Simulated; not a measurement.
# CaGa2: symmetry broken, then relaxed, part 3 of 3

Aim: for CaGa2, relax the cell, disturb the structure and relax it again and break the symmetry and see whether a relaxation comes back.

DFT PBE, scalar-relativistic, plane waves, PAW.

### Step 13. Relaxation of the disturbed structure

input.yaml

```yaml
crystal:
  lattice:
    - [4.3289823267, 0.0, 0.0]
    - [-2.1644911633, 3.7490086675, 0.0]
    - [0.0, 0.0, 4.2750579026]
  atoms:
    - { symbol: Ca, position: [-0.020003955, -0.0178623733, 0.0293261437] }
    - { symbol: Ga, position: [0.3733412432, 0.7023914132, 0.4413477127] }
    - { symbol: Ga, position: [0.6466627117, 0.3154709601, 0.5293261437] }
basis:
  ecutwfc: 420
kpoints:
  mp_grid: { grid: [12, 12, 8] }
hamiltonian:
  xc: pbe
scf:
  occupations: { method: gaussian, width: 0.15 }
output:
  forces: true
  stress: true
  eigenvalues: true
relax:
  adjacent_minimum: "off"
  f_tol: 0.01
  max_steps: 80
  cell: { stress_tol: 0.1 }
```

Started as:

```
> dft run input.yaml --threads 1 --pin off --max-ram 2560MiB --backend cpu --events-out ev --progress --plain --runs-dir out
```

What it wrote:

```text
Warning: RAYON_NUM_THREADS=1 ignored (pool sized by the plan → 1); use --threads N
Engine: dft, aarch64-unknown-linux-gnu
Pseudopotentials: kind: paw
Pseudopotential: Ca, paw, valence charge 10, recommended cutoff 420 eV (normal), Ca.paw
Pseudopotential: Ga, paw, valence charge 13, recommended cutoff 420 eV (normal), Ga.paw
Functional definition: PBE
  parameter kappa = 0.804
  parameter beta = 0.06672455060314922
  exchange = pbe_x(kappa = kappa, mu = beta*pi^2/3)
  correlation = pbe_c(beta = beta)
Crystal: 3 atoms, lattice volume = 69.382 Å³
Basis set: ecut = 420 eV, 1341 PW (Γ), exchange–correlation on 60×60×60 points (8 copies of the dense FFT grid, shifted against one another)
Bands: 22, of which v1, the nominal top of the filled ones, is band 18 counted from 1 (17 counted from 0)
Symmetry: 1 space group operations
Space group: P1 (ITA 1), of the structure as read, at distance tolerance 4.1e-5 Å
k-points: 580 of 1152 (time reversal used)
Non-local potential: Ca, projectors of the file, l = 0: 3, l = 1: 2, l = 2: 2
Non-local potential: Ga, projectors of the file, l = 0: 2, l = 1: 2, l = 2: 3, l = 3: 1
PAW form: soft (Blöchl's): semilocal exchange-correlation on the pseudo side does not see the compensation charge
PAW one-centre angular grid: Ca, 110 points (default); XC on 64 Gauss nodes
PAW one-centre angular grid: Ga, 590 points (default); XC on 64 Gauss nodes
Initial density: superposition of atomic densities (neutral atoms: chi_scale 0, normalization atom), corrected by the library's trained network
Initial wavefunctions: pseudopotential atomic-orbital guess
Functional: x = pbe(κ = 0.804, μ = 0.2195149727645171), c = pbe(β = 0.06672455060314922)
SCF iter   1: F=—  HF=-9384.076494 eV  |F-HF|=—  |Δ(HF+E_count)|=         —  Δρ=2.74e-3  dr2=1.16e-2  ethr=1.77e-3  ⟨swp⟩=6.6  Hψ=62434  notcnv=0
preconditioner: auto → Kerker (q_TF=auto, 2.446 Å⁻¹)  [metal: Δε(μ)=0.005 eV  Ē_g=15.969 eV  σ=0.150 eV  W_gap=0.02  n_scr=20 (ndim 8)  ℏωp=26.0 eV  f_vac=0.000  D(μ)=1.46/eV (n_scr^D=8)]
SCF iter   2: F=—  HF=-9384.074886 eV  |F-HF|=—  |Δ(HF+E_count)|=   1.61e-3  Δρ=1.77e-3  dr2=4.98e-3  ethr=3.22e-5  ⟨swp⟩=1.0  Hψ=17421  notcnv=0
SCF iter   3: F=—  HF=-9384.073695 eV  |F-HF|=—  |Δ(HF+E_count)|=   1.19e-3  Δρ=6.69e-4  dr2=6.16e-4  ethr=1.38e-5  ⟨swp⟩=3.0  Hψ=23057  notcnv=0
SCF iter   4: F=—  HF=-9384.073527 eV  |F-HF|=—  |Δ(HF+E_count)|=   1.68e-4  Δρ=3.09e-4  dr2=1.07e-4  ethr=1.71e-6  ⟨swp⟩=2.0  Hψ=20924  notcnv=0
SCF iter   5: F=—  HF=-9384.073486 eV  |F-HF|=—  |Δ(HF+E_count)|=   4.14e-5  Δρ=1.41e-4  dr2=1.90e-5  ethr=2.97e-7  ⟨swp⟩=2.0  Hψ=20629  notcnv=0
SCF iter   6: F=—  HF=-9384.073486 eV  |F-HF|=—  |Δ(HF+E_count)|=   2.40e-7  Δρ=3.45e-5  dr2=1.26e-6  ethr=5.28e-8  ⟨swp⟩=2.8  Hψ=21099  notcnv=0
SCF iter   7: F=-9384.073486 eV  HF=-9384.073486 eV  |F-HF|=8.62e-9  |Δ(HF+E_count)|=   3.86e-8  Δρ=8.58e-6  dr2=8.03e-8  ethr=2.78e-10  ⟨swp⟩=3.5  Hψ=54509  notcnv=0
SCF 1 converged in 7 iterations: F = -9384.073486 eV  dr2 = 8.03e-8
relax step   1: F+E_penalty+E_count = -9384.07348553 eV  Δ(F+E_penalty+E_count) = +0.000e0 eV  max|allowed force component| = 1.636e0 eV/Å  Δτ_max = 0.0000 Å  P = +1.680 GPa  Ω = 69.382 Å³  (7 SCF iters, dr2 threshold 1.00e-7 eV, accepted)
Crystal: 3 atoms, lattice volume = 68.350 Å³
Basis set: ecut = 420 eV, 1323 PW (Γ), exchange–correlation on 60×60×60 points (8 copies of the dense FFT grid, shifted against one another)
Initial density: handed on by an earlier stage of this run
Initial wavefunctions: those handed on with the density
iter 1 solved again at ethr=1.99e-4 eV; its pass at ethr=3.10e-3 eV (dr2=7.16e-2 eV) is discarded
SCF iter   1: F=—  HF=-9384.347748 eV  |F-HF|=—  |Δ(HF+E_count)|=         —  Δρ=9.53e-3  dr2=7.43e-2  ethr=1.99e-4  ⟨swp⟩=1.0  Hψ=83712  notcnv=0
preconditioner: auto → Kerker (q_TF=auto, 2.452 Å⁻¹)  [metal: Δε(μ)=0.008 eV  Ē_g=15.965 eV  σ=0.150 eV  W_gap=0.03  n_scr=20 (ndim 8)  ℏωp=26.2 eV  f_vac=0.000  D(μ)=1.48/eV (n_scr^D=8)]
SCF iter   2: F=—  HF=-9384.336621 eV  |F-HF|=—  |Δ(HF+E_count)|=   1.11e-2  Δρ=5.73e-3  dr2=3.29e-2  ethr=1.99e-4  ⟨swp⟩=1.0  Hψ=12760  notcnv=0
SCF iter   3: F=—  HF=-9384.327607 eV  |F-HF|=—  |Δ(HF+E_count)|=   9.01e-3  Δρ=1.04e-3  dr2=1.24e-3  ethr=9.15e-5  ⟨swp⟩=2.0  Hψ=22276  notcnv=0
SCF iter   4: F=—  HF=-9384.327507 eV  |F-HF|=—  |Δ(HF+E_count)|=   9.92e-5  Δρ=6.21e-4  dr2=2.31e-4  ethr=3.44e-6  ⟨swp⟩=2.0  Hψ=20906  notcnv=0
SCF iter   5: F=—  HF=-9384.327376 eV  |F-HF|=—  |Δ(HF+E_count)|=   1.32e-4  Δρ=2.66e-4  dr2=4.23e-5  ethr=6.43e-7  ⟨swp⟩=2.0  Hψ=20904  notcnv=0
SCF iter   6: F=—  HF=-9384.327380 eV  |F-HF|=—  |Δ(HF+E_count)|=   3.97e-6  Δρ=6.61e-5  dr2=2.86e-6  ethr=1.18e-7  ⟨swp⟩=2.0  Hψ=22415  notcnv=0
SCF iter   7: F=-9384.327382 eV  HF=-9384.327382 eV  |F-HF|=6.84e-9  |Δ(HF+E_count)|=   1.99e-6  Δρ=1.09e-5  dr2=1.14e-7  ethr=8.33e-10  ⟨swp⟩=4.6  Hψ=72643  notcnv=0
SCF 2 converged in 7 iterations: F = -9384.327382 eV  dr2 = 1.14e-7
relax step   2: F+E_penalty+E_count = -9384.32738157 eV  Δ(F+E_penalty+E_count) = -2.539e-1 eV  max|allowed force component| = 4.648e-1 eV/Å  Δτ_max = 0.1733 Å  P = +1.135 GPa  Ω = 68.350 Å³  energy of the carried Pulay correction = +1.813e-4 eV  (7 SCF iters, dr2 threshold 3.00e-7 eV, accepted)
Crystal: 3 atoms, lattice volume = 69.131 Å³
iter 1 solved again at ethr=2.84e-5 eV; its pass at ethr=3.10e-3 eV (dr2=1.02e-2 eV) is discarded
SCF iter   1: F=—  HF=-9384.370757 eV  |F-HF|=—  |Δ(HF+E_count)|=         —  Δρ=6.30e-3  dr2=1.02e-2  ethr=2.84e-5  ⟨swp⟩=1.4  Hψ=72194  notcnv=0
preconditioner: auto → Kerker (q_TF=auto, 2.447 Å⁻¹)  [metal: Δε(μ)=0.056 eV  Ē_g=15.977 eV  σ=0.150 eV  W_gap=0.20  n_scr=20 (ndim 8)  ℏωp=26.0 eV  f_vac=0.000  D(μ)=1.34/eV (n_scr^D=8)]
SCF iter   2: F=—  HF=-9384.371414 eV  |F-HF|=—  |Δ(HF+E_count)|=   6.57e-4  Δρ=3.50e-3  dr2=3.91e-3  ethr=2.83e-5  ⟨swp⟩=1.0  Hψ=12760  notcnv=0
SCF iter   3: F=—  HF=-9384.371616 eV  |F-HF|=—  |Δ(HF+E_count)|=   2.02e-4  Δρ=4.79e-4  dr2=2.29e-4  ethr=1.09e-5  ⟨swp⟩=2.1  Hψ=15558  notcnv=0
SCF iter   4: F=—  HF=-9384.371556 eV  |F-HF|=—  |Δ(HF+E_count)|=   5.96e-5  Δρ=3.28e-4  dr2=8.62e-5  ethr=6.36e-7  ⟨swp⟩=2.0  Hψ=20894  notcnv=0
SCF iter   5: F=—  HF=-9384.371544 eV  |F-HF|=—  |Δ(HF+E_count)|=   1.17e-5  Δρ=1.34e-4  dr2=1.64e-5  ethr=2.39e-7  ⟨swp⟩=2.8  Hψ=22732  notcnv=0
SCF iter   6: F=—  HF=-9384.371542 eV  |F-HF|=—  |Δ(HF+E_count)|=   2.51e-6  Δρ=3.19e-5  dr2=1.54e-6  ethr=4.56e-8  ⟨swp⟩=2.3  Hψ=17271  notcnv=0
SCF iter   7: F=-9384.371542 eV  HF=-9384.371542 eV  |F-HF|=3.73e-8  |Δ(HF+E_count)|=   2.74e-7  Δρ=7.99e-6  dr2=1.09e-7  ethr=8.33e-10  ⟨swp⟩=5.3  Hψ=58650  notcnv=0
SCF 3 converged in 7 iterations: F = -9384.371542 eV  dr2 = 1.09e-7
relax step   3: F+E_penalty+E_count = -9384.37154162 eV  Δ(F+E_penalty+E_count) = -4.416e-2 eV  max|allowed force component| = 7.349e-3 eV/Å  Δτ_max = 0.1403 Å  P = +0.167 GPa  Ω = 69.131 Å³  energy of the carried Pulay correction = +4.387e-5 eV  (7 SCF iters, dr2 threshold 3.00e-7 eV, accepted)
Crystal: 3 atoms, lattice volume = 69.366 Å³
iter 1 solved again at ethr=1.98e-7 eV; its pass at ethr=3.10e-3 eV (dr2=7.14e-5 eV) is discarded
SCF iter   1: F=—  HF=-9384.371770 eV  |F-HF|=—  |Δ(HF+E_count)|=         —  Δρ=4.61e-4  dr2=7.80e-5  ethr=1.98e-7  ⟨swp⟩=2.1  Hψ=68426  notcnv=0
preconditioner: auto → Kerker (q_TF=auto, 2.446 Å⁻¹)  [metal: Δε(μ)=0.068 eV  Ē_g=15.954 eV  σ=0.150 eV  W_gap=0.25  n_scr=20 (ndim 8)  ℏωp=26.0 eV  f_vac=0.000  D(μ)=1.35/eV (n_scr^D=8)]
SCF iter   2: F=—  HF=-9384.371757 eV  |F-HF|=—  |Δ(HF+E_count)|=   1.30e-5  Δρ=2.57e-4  dr2=2.86e-5  ethr=1.98e-7  ⟨swp⟩=2.5  Hψ=20679  notcnv=0
SCF iter   3: F=—  HF=-9384.371756 eV  |F-HF|=—  |Δ(HF+E_count)|=   1.89e-7  Δρ=7.86e-5  dr2=4.50e-6  ethr=7.95e-8  ⟨swp⟩=2.0  Hψ=20907  notcnv=0
SCF iter   4: F=—  HF=-9384.371754 eV  |F-HF|=—  |Δ(HF+E_count)|=   2.79e-6  Δρ=3.33e-5  dr2=5.56e-7  ethr=1.25e-8  ⟨swp⟩=2.0  Hψ=20912  notcnv=0
SCF iter   5: F=-9384.371754 eV  HF=-9384.371754 eV  |F-HF|=1.66e-9  |Δ(HF+E_count)|=   1.04e-7  Δρ=4.58e-6  dr2=1.83e-8  ethr=3.36e-10  ⟨swp⟩=5.0  Hψ=55815  notcnv=0
SCF 4 converged in 5 iterations: F = -9384.371754 eV  dr2 = 1.83e-8
relax step   4: F+E_penalty+E_count = -9384.37175375 eV  Δ(F+E_penalty+E_count) = -2.121e-4 eV  max|allowed force component| = 1.261e-3 eV/Å  Δτ_max = 0.0089 Å  P = +0.012 GPa  Ω = 69.366 Å³  energy of the carried Pulay correction = +2.659e-6 eV  (5 SCF iters, dr2 threshold 1.21e-7 eV, accepted)
Initial wavefunctions: pseudopotential atomic-orbital guess (no wavefunctions were taken with the density)
iter 1 solved again at ethr=1.90e-7 eV; its pass at ethr=3.10e-3 eV (dr2=6.83e-5 eV) is discarded
SCF iter   1: F=—  HF=-9384.371763 eV  |F-HF|=—  |Δ(HF+E_count)|=         —  Δρ=4.52e-6  dr2=1.81e-8  ethr=1.90e-7  ⟨swp⟩=3.0  Hψ=92399  notcnv=0
eigensolver tolerance schedule: the retry pair's looser diagonalisation over-reported the residual by 3770.50 of it (diagonalisation noise at 0.30 of the residual, at the tolerance the schedule requests for it); recorded, not acted on — ethr = c·dr2/N_el stays at c = 1.0e-1
preconditioner: auto → Kerker (q_TF=auto, 2.446 Å⁻¹)  [metal: Δε(μ)=0.068 eV  Ē_g=15.948 eV  σ=0.150 eV  W_gap=0.25  n_scr=20 (ndim 8)  ℏωp=26.0 eV  f_vac=0.000  D(μ)=1.35/eV (n_scr^D=8)]
SCF iter   2: F=—  HF=-9384.371754 eV  |F-HF|=—  |Δ(HF+E_count)|=   8.57e-6  Δρ=3.01e-6  dr2=8.70e-9  ethr=5.03e-11  ⟨swp⟩=2.3  Hψ=23579  notcnv=0
SCF iter   3: F=—  HF=-9384.371754 eV  |F-HF|=—  |Δ(HF+E_count)|=   3.01e-9  Δρ=1.94e-6  dr2=1.56e-9  ethr=2.42e-11  ⟨swp⟩=2.1  Hψ=20957  notcnv=0
SCF iter   4: F=—  HF=-9384.371754 eV  |F-HF|=—  |Δ(HF+E_count)|=   1.19e-9  Δρ=6.79e-7  dr2=2.86e-10  ethr=4.34e-12  ⟨swp⟩=2.0  Hψ=19954  notcnv=0
SCF iter   5: F=-9384.371754 eV  HF=-9384.371754 eV  |F-HF|=3.64e-12  |Δ(HF+E_count)|=  2.36e-11  Δρ=1.51e-7  dr2=1.87e-11  ethr=1.00e-12  ⟨swp⟩=4.0  Hψ=46070  notcnv=0
SCF 5 converged in 5 iterations: F = -9384.371754 eV  dr2 = 1.87e-11
relax step   5: F+E_penalty+E_count = -9384.37175399 eV  Δ(F+E_penalty+E_count) = -2.393e-7 eV  max|allowed force component| = 1.284e-3 eV/Å  Δτ_max = 0.0000 Å  P = +0.012 GPa  Ω = 69.366 Å³  stress off target by 3.84e-2 GPa  SCF on the basis re-selected at this cell (its energy is not comparable with the rows above)  (5 SCF iters)
basis re-selected at this cell: Δ(F+E_penalty+E_count) = -2.393e-7 eV, ΔP = -0.000 GPa vs the last step (what re-selecting the basis moved, of the pressure what is left beyond the Pulay correction that the steps carried, after the strain that the cell walked since its last selection, with what the two solves' SCF thresholds leave and, on support functions, any second-order correction that the steps lacked; it is no measure of the basis error at this ecutwfc). This SCF's stress stands 3.84e-2 GPa from its target on what of the cell is left free (relax.cell.stress_tol is 1.00e-1 GPa) and its largest allowed force component is 1.28e-3 eV/Å (relax.f_tol is 1.00e-2 eV/Å): within both
SCF converged after 5 iterations
Free energy (F): -9384.371754 eV
Harris-Foulkes:  -9384.371754 eV  (|F-HF|=3.64e-12)
Internal energy: -9384.356578 eV  (E = F + TS)
E sigma→0 (E₀):  -9384.364166 eV
Entropy (-TS):   -0.015176 eV (-5.059 meV/atom)
Fermi energy:    8.154113 eV
--- Per-component energies (eV) ---
  E_band       = -242.467036
  E_kinetic    = 509.114058
  E_local      = -4811.713497  (includes V_loc(G=0)·N_el)
  E_nonlocal   = 907.883854
  E_hartree    = 2159.220656
  E_xc         = -276.311465
  E_vxc        = -288.223166  (∫ρ·V_xc dr)
  E_paw        = -4830.674472  (= ΣΔE_a)
  E_vpaw       = -877.969434  (= ΣTr[D̂ρ^β])
  E_aug_tail   = -0.000228  (compensation charges beyond the density's cutoff)
  E_ewald      = -3041.875483
  E_smearing   = -0.015176  (= −TS)
  E_closure    = -0.000000  (closes the sum)
  Σ components = -9384.371754   (vs F -9384.371754, Δ=0.00e0)
--- Forces (eV/Å), atoms counted from 1 ---
  atom   1  Ca    -0.00006422    -0.00002337     0.00028840
  atom   2  Ga    -0.00003375     0.00050016     0.00099568
  atom   3  Ga     0.00009772    -0.00047710    -0.00128453
  max |Σ_I F_I| component: 4.42e-7 eV/Å
--- Stress (GPa, compression-positive) ---
        0.003271      -0.001175      -0.000108
       -0.001175      -0.002546      -0.009945
       -0.000108      -0.009945       0.036020
  P = ⅓ Tr σ = 0.0122 GPa (0.122 kbar)
--- Band table (eV; the first three rows and the last of 580) ---
  k-point 0: bands = ["-33.0311", "-14.0604", "-14.0199", "-14.0199", "-6.5997", "-6.4933", "-6.4932", "-6.4895", "-6.4894", "-6.3288", "-6.3287", "-6.2715", "-6.2715", "-6.2449", "-1.0883", "7.9434", "7.9570", "7.9571", "8.9403", "9.0758", "11.7961", "11.7967"]
  k-point 1: bands = ["-33.0308", "-14.0666", "-14.0194", "-14.0194", "-6.5982", "-6.4934", "-6.4932", "-6.4903", "-6.4902", "-6.3294", "-6.3293", "-6.2712", "-6.2712", "-6.2433", "-0.9986", "6.9243", "8.0583", "8.0585", "9.0266", "9.9345", "11.0113", "11.0117"]
  k-point 2: bands = ["-33.0303", "-14.0814", "-14.0181", "-14.0181", "-6.5946", "-6.4937", "-6.4936", "-6.4920", "-6.4920", "-6.3307", "-6.3306", "-6.2706", "-6.2705", "-6.2396", "-0.7598", "5.6397", "8.3460", "8.3461", "9.2662", "10.4100", "10.4104", "10.8849"]
  k-point 579: bands = ["-33.0272", "-14.0910", "-14.0578", "-14.0271", "-6.6680", "-6.6413", "-6.5367", "-6.5173", "-6.4567", "-6.3263", "-6.2780", "-6.2471", "-6.1352", "-6.1342", "1.2757", "2.9533", "6.6646", "6.7138", "7.2472", "9.9170", "12.2148", "12.4307"]
--- Relaxed structure (4 steps of the walk, 4 accepted, 1 SCFs on fresh bases) ---
  F+E_penalty+E_count = -9384.37175399 eV   max|allowed force component| = 1.284e-3 eV/Å   (the final SCF, on the basis selected at the relaxed cell)
  cell:  # Å, volume = 69.3664 Å³
    - [4.327933732710645, 4.635526220475607e-5, 8.17771488673616e-6]
    - [-2.1639267214706654, 3.7482437042596346, 0.0006348500118655578]
    - [8.075848320314438e-6, 0.0007285927840595018, 4.276001085152907]
  atoms:
    - { symbol: Ca, position: [4.975142983268772e-6, 1.6806682402299617e-6, -1.8693156904947384e-5] }
    - { symbol: Ga, position: [0.3333275346748566, 0.6666596803388783, 0.49962011837723364] }
    - { symbol: Ga, position: [0.6666674900821602, 0.3333386389928816, 0.5003985748796713] }
```

It took 9.2 min on 1 thread of Arm Neoverse V1, shared host; peak memory 1 GiB.

Step by step:

| step | energy from step 1 (eV/cell) | largest force component (eV/Å) | pressure (GPa) | volume (Å³) |
| --- | --- | --- | --- | --- |
| 1 | 0.0000 | 1.6361 | 1.68 | 69.38 |
| 2 | -0.2539 | 0.4648 | 1.14 | 68.35 |
| 3 | -0.2981 | 0.0073 | 0.17 | 69.13 |
| 4 | -0.2983 | 0.0013 | 0.01 | 69.37 |
| 5 | -0.2983 | 0.0013 | 0.01 | 69.37 |

Step 1 is the start. Step 5 repeats the geometry before it on a plane-wave basis chosen anew for that cell, so its energy need not be comparable with the rows above.

|  | before | after | change |
| --- | --- | --- | --- |
| a (Å) | 4.329 | 4.328 | 0.0 % |
| b (Å) | 4.329 | 4.328 | 0.0 % |
| c (Å) | 4.275 | 4.276 | 0.0 % |
| α (°) | 90.00 | 89.98 | 0.0 % |
| volume (Å³/atom) | 23.13 | 23.12 | 0.0 % |
| shortest distance (Å) | 2.333 | 2.499 | +7.1 % |
| space group (0.01 Å) | P1 | P6/mmm | changed |

### Step 14. Results

This closing draws on all 3 parts. 

| quantity | value |
| --- | --- |
| relaxed cell | a = 4.329 Å, b = 4.329 Å, c = 4.275 Å, α = 90.00°, β = 90.00°, γ = 120.00° |
| space group (0.01 Å) | P6/mmm (No. 191) |
| volume | 23.13 Å³/atom |
| formation energy (elements from runs with the same settings, not shown) | -0.49 eV/atom |
| cost of the disturbance (symmetry broken, then relaxed, step 9) | 99.4 meV/atom |
| end of the relaxation, from the reference (symmetry broken, then relaxed, step 9) | -0.0 meV/atom |
| final space group (symmetry broken, then relaxed, step 9) | P6/mmm (tolerance 0.05 Å; reference P6/mmm) |
| volume change (symmetry broken, then relaxed, step 9) | -0.02 % |
| step 11, run with dr2_threshold 0.0001 (against step 10) | converged, 6 SCF cycles |

The relaxed volume is 1.0 % larger than at the start. The shape changed too: the edges of the input's cell moved by +2.1, +2.1, -3.2 %. Symmetry broken, then relaxed, step 9: the relaxation returns to the undisturbed structure, within 1.5 meV/atom: a sign of a true local minimum against this disturbance.
